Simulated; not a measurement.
# SiGeCl+ (singlet): one geometry, many settings

Aim: run SiGeCl+ (singlet) at one geometry under a spread of methods and options, and see what each costs and gives.

Method: the settings change from run to run; program: unnamed code, Gaussian basis.

17 further runs of the same task are left out: 4 that didn't finish, 13 set aside as unsound or not needed.

## Step 1: What is computed

The geometry is a PBE0/def2-TZVP stationary point (not a proven minimum) of the parent state, kept for this charge and spin. No spin-orbit coupling is included. The filled d shell of Ge may be among the frozen orbitals whatever the setting's name suggests; the logs give the count.

3 atoms, charge 1, spin multiplicity 1.

Atoms are counted from 1 here; the program's logs count them from 0.

Bond lengths: Cl1–Ge2 2.423 Å, Cl1–Si3 2.265 Å, Ge2–Si3 2.365 Å. Angles: Ge2–Cl1–Si3 60.5°, Cl1–Ge2–Si3 56.5°, Cl1–Si3–Ge2 63.0°.

## Step 2: HF/cc-pVDZ

The input, in.yaml:

```yaml
crystal:
  periodic: [false, false, false]
  atoms:
    - {symbol: Cl, position_ang: [0.000000, 0.885306, 1.303423]}
    - {symbol: Ge, position_ang: [0.000000, 0.087359, -0.983890]}
    - {symbol: Si, position_ang: [0.000000, -1.343486, 0.899379]}
basis:
  gaussian: {orbitals: cc-pVDZ}
total_charge: 1
magnetization: {spin_polarized: false}
hamiltonian: {xc: hf}
accuracy: high
output: {orbitals: {seedname: orbitals}}
```

On the command line:

```console
> dft run in.yaml --threads 1 --pin off --events-out ev --progress --plain --max-ram 2393MiB
```

Output:

```text
Functional definition: HF
  name "HF"
  cite "Fock, Z. Phys. 61, 126 (1930) doi:10.1007/BF01340294"
  parent pbe
  exchange = exact_x
  correlation = 0
1328 factors; integrals over basis functions are off by at most 4.4e-9 eV
mean field evaluation 1: about -76828.8110 eV, gradient 2.2e1 eV
mean field evaluation 2: about -76829.0644 eV, gradient 2.2e1 eV
mean field evaluation 4: about -76830.8381 eV, gradient 1.6e0 eV
mean field evaluation 8: about -76830.8779 eV, gradient 1.8e-1 eV
mean field evaluation 16: about -76830.8786 eV, gradient 6.5e-7 eV
mean field -76830.87861336 eV, -2823.4827112009 hartree, gradient 2.4e-8 eV, S^2 0.000000; 0 other end points of the search recorded, 0 dependent functions left out
reference -76830.87861336 eV, -2823.4827112009 hartree; 31, 31 occupied and 32, 32 virtual orbitals, 1328 factors
Total energy: -76830.87861336 eV, -2823.4827112009 hartree
```

Wall time 2.5 s (1 thread of Arm Neoverse V1, shared host).

## Step 3: CCSD(T) on UHF/cc-pVDZ

The input, in.yaml:

```yaml
crystal:
  periodic: [false, false, false]
  atoms:
    - {symbol: Cl, position_ang: [0.000000, 0.885306, 1.303423]}
    - {symbol: Ge, position_ang: [0.000000, 0.087359, -0.983890]}
    - {symbol: Si, position_ang: [0.000000, -1.343486, 0.899379]}
basis:
  gaussian: {orbitals: cc-pVDZ, fitting: {mean_field: def2-universal-jkfit}}
total_charge: 1
magnetization: {spin_polarized: true, initial_magnetization: 0}
correlation: {method: ccsd_t, electrons: outside_noble_gas, diis_vectors: 12}
accuracy: high
```

Launched as before.

Output, shortened:

```text
Functional definition: HF
  name "HF"
  cite "Fock, Z. Phys. 61, 126 (1930) doi:10.1007/BF01340294"
  parent pbe
[...]
522 factors; integrals over basis functions are off by at most 1.4e-2 eV
[...]
mean field -76831.17363847 eV, -2823.4935531737 hartree, gradient 2.2e-8 eV, S^2 0.872286; 15 other end points of the search recorded, 0 dependent functions left out
determinant -76831.17363847 eV, -2823.4935531737 hartree, with singles and doubles -76839.01156264 eV, -2823.7815915744 hartree
determinant -76830.75329581 eV, -2823.4781058661 hartree, with singles and doubles -76838.64605040 eV, -2823.7681592471 hartree
determinant -76829.16686817 eV, -2823.4198057256 hartree, with singles and doubles -76837.04799965 eV, -2823.7094319655 hartree
determinant -76828.15942470 eV, -2823.3827828610 hartree, with singles and doubles -76836.41411824 eV, -2823.6861372533 hartree
[...]
determinant -76830.87591820 eV, -2823.4826121557 hartree, with singles and doubles -76839.09268374 eV, -2823.7845727197 hartree
determinant -76830.87581143 eV, -2823.4826082318 hartree, with singles and doubles -76839.09690334 eV, -2823.7847277874 hartree
determinant -76828.35970968 eV, -2823.3901431981 hartree, with singles and doubles -76837.28099234 eV, -2823.7179942888 hartree
24 core orbitals not correlated: weight in the atoms' cores, before any rotation towards them, 1.000 or more for the frozen orbitals, at most 0.000 for the correlated occupied ones
reference -76831.17363847 eV, -2823.4935531737 hartree; 7, 7 occupied and 32, 32 virtual orbitals, 522 factors
second order -6.71374871 eV of doubles, -0.00000000 eV of singles
cycle   1  -7.90802819 eV  change   -3.0e-6 eV  update   4.2e-6
[...]
cycle  25  -7.90802935 eV  change    1.3e-9 eV  update   1.4e-9
perturbative correction -0.31339359 eV, -0.0115170019 hartree
Total energy: -76839.39506141 eV, -2823.7956848940 hartree
```

It took 37 s on 1 thread of Arm Neoverse V1, shared host.

From the report: ⟨S²⟩ of the determinant 0.872 (pure singlet: 0.00); correlation -8.2214 eV; T1 0.094; largest double amplitude 0.05. The determinant is far from a pure spin state, so its energy mixes those of several spin states (harmless only where they are near-degenerate, as at dissociation).

## Step 4: BCCD(T)/def2-SVPD

The input, in.yaml:

```yaml
crystal:
  periodic: [false, false, false]
  atoms:
    - {symbol: Cl, position_ang: [0.000000, 0.885306, 1.303423]}
    - {symbol: Ge, position_ang: [0.000000, 0.087359, -0.983890]}
    - {symbol: Si, position_ang: [0.000000, -1.343486, 0.899379]}
basis:
  gaussian: {orbitals: def2-SVPD}
total_charge: 1
magnetization: {spin_polarized: false}
hamiltonian: {xc: {name: r2SCAN}}
correlation: {method: bccd_t, electrons: outside_noble_gas}
accuracy: high
scf: {omitted_lower_state_checks: [cluster_reference]}
output: {forces: true}
```

Launched as before.

Output, shortened:

```text
Functional definition: r2SCAN
  name "r2SCAN"
  cite "Furness, Kaplan, Ning, Perdew & Sun, J. Phys. Chem. Lett. 11, 8208 (2020) doi:10.1021/acs.jpclett.0c02405"
  cite "Furness, Kaplan, Ning, Perdew & Sun, J. Phys. Chem. Lett. 11, 9248 (2020) doi:10.1021/acs.jpclett.0c03077"
  parent r2scan
[...]
1585 factors; integrals over basis functions are off by at most 4.2e-9 eV
[...]
mean field -76894.64018849 eV, -2825.8259058680 hartree, gradient 6.1e-8 eV, S^2 0.000000; 4 other end points of the search recorded, 0 dependent functions left out; unrestricted orbitals would lower it
24 core orbitals not correlated: weight in the atoms' cores, before any rotation towards them, 0.999 or more for the frozen orbitals, at most 0.000 for the correlated occupied ones
reference -76817.47518236 eV, -2822.9901441970 hartree; 7, 7 occupied and 58, 58 virtual orbitals, 1585 factors
second order -8.02002102 eV of doubles, -0.35097502 eV of singles
cycle   1  -8.58451912 eV  change   -2.3e-1 eV  update   1.2e-1
[...]
cycle  27  -9.01232411 eV  change   1.5e-10 eV  update  4.5e-10
perturbative correction -0.38731446 eV, -0.0142335439 hartree
[...]
Total energy: -76826.87482093 eV, -2823.3355745433 hartree
Atom 0 at     0.000000     0.885306     1.303423 Å, force    -0.000000    -0.319996    -0.261851 eV/Å
Atom 1 at     0.000000     0.087359    -0.983890 Å, force     0.000000     1.625599    -1.822085 eV/Å
Atom 2 at     0.000000    -1.343486     0.899379 Å, force     0.000000    -1.305603     2.083936 eV/Å
Dipole moment:    -0.000000    -0.483618    -0.129188 e Å
Checks for a lower state left out: cluster_reference
```

Wall time 1.7 min (1 thread of Arm Neoverse V1, shared host); peak memory 0.65 GiB.

From the report: correlation -9.3996 eV; largest double amplitude 0.06.

## Step 5: CCSD/cc-pVDZ

The input, in.yaml:

```yaml
crystal:
  periodic: [false, false, false]
  atoms:
    - {symbol: Cl, position_ang: [0.000000, 0.885306, 1.303423]}
    - {symbol: Ge, position_ang: [0.000000, 0.087359, -0.983890]}
    - {symbol: Si, position_ang: [0.000000, -1.343486, 0.899379]}
basis:
  gaussian: {orbitals: cc-pVDZ}
total_charge: 1
magnetization: {spin_polarized: true, initial_magnetization: 0}
hamiltonian: {xc: {name: B3LYP}}
correlation: {method: ccsd, electrons: outside_noble_gas}
output: {forces: true}
```

Same command.

Output, shortened:

```text
Functional definition: B3LYP
  name "B3LYP"
  cite "Stephens, Devlin, Chabalowski & Frisch, J. Phys. Chem. 98, 11623 (1994) doi:10.1021/j100096a001"
  cite "Becke, Phys. Rev. A 38, 3098 (1988) doi:10.1103/PhysRevA.38.3098"
  cite "Lee, Yang & Parr, Phys. Rev. B 37, 785 (1988) doi:10.1103/PhysRevB.37.785"
  cite "Vosko, Wilk & Nusair, Can. J. Phys. 58, 1200 (1980) doi:10.1139/p80-159"
[...]
708 factors; integrals over basis functions are off by at most 9.7e-4 eV
[...]
mean field -76911.35323626 eV, -2826.4400990450 hartree, gradient 3.9e-6 eV, S^2 0.514660; 9 other end points of the search recorded, 0 dependent functions left out
24 core orbitals not correlated: weight in the atoms' cores, before any rotation towards them, 1.000 or more for the frozen orbitals, at most 0.000 for the correlated occupied ones
reference -76830.38553398 eV, -2823.4645908679 hartree; 7, 7 occupied and 32, 32 virtual orbitals, 708 factors
second order -7.43197651 eV of doubles, -0.32496334 eV of singles
cycle   1  -7.98946173 eV  change   -2.4e-1 eV  update   1.1e-1
[...]
cycle  23  -8.41531316 eV  change    7.6e-8 eV  update   1.9e-7
[...]
Total energy: -76838.80084714 eV, -2823.7738479224 hartree
Atom 0 at     0.000000     0.885306     1.303423 Å, force    -0.000000    -0.467219    -0.414999 eV/Å
Atom 1 at     0.000000     0.087359    -0.983890 Å, force     0.000000     1.688596    -1.708020 eV/Å
Atom 2 at     0.000000    -1.343486     0.899379 Å, force     0.000000    -1.221377     2.123019 eV/Å
Dipole moment:    -0.000000    -0.530655    -0.181974 e Å
```

Wall time 31 s (1 thread of Arm Neoverse V1, shared host).

From the report: ⟨S²⟩ of the determinant 0.515 (pure singlet: 0.00); correlation -8.4153 eV; T1 0.071; largest double amplitude 0.06. The determinant is far from a pure spin state, so its energy mixes those of several spin states (harmless only where they are near-degenerate, as at dissociation). The orbitals are Kohn-Sham ones, so correlation energy and T1 don't compare with those on Hartree-Fock orbitals.

## Step 6: The runs in one table

Where basis and cores are those of an earlier RCCSDT(Q)/cc-pVDZ run (-76839.4794 eV), and the state is the same kind, the miss against it is given.

```csv
level,correlated,functions,energy (eV),from RCCSDT(Q) (meV),time
HF/cc-pVDZ,,63,-76830.8786,8600.8,2.5 s
CCSD(T) on UHF/cc-pVDZ,outside noble gas,63,-76839.3951,84.3,37 s
BCCD(T)/def2-SVPD (on r2SCAN orbitals),outside noble gas,89,-76826.8748,,1.7 min
CCSD/cc-pVDZ (on B3LYP orbitals),outside noble gas,63,-76838.8008,678.5,31 s
```

## Step 7: Results

| quantity | value |
| --- | --- |
| runs | 4 |
| quickest | HF/cc-pVDZ, 2.5 s |
| slowest | BCCD(T)/def2-SVPD (on r2SCAN orbitals), 1.7 min |

**Reading.** Total energies in different bases, with other cores or another treatment of relativity can't be set against each other. BCCD(T)/def2-SVPD (on r2SCAN orbitals) took 40 times as long as HF/cc-pVDZ; the jobs differ in more than the method. Among the correlated runs with a miss given, it spans +84 to +679 meV. Hartree-Fock, CASSCF and CASCI lack dynamic correlation by design. Cores frozen from Kohn-Sham orbitals shift the total energy.
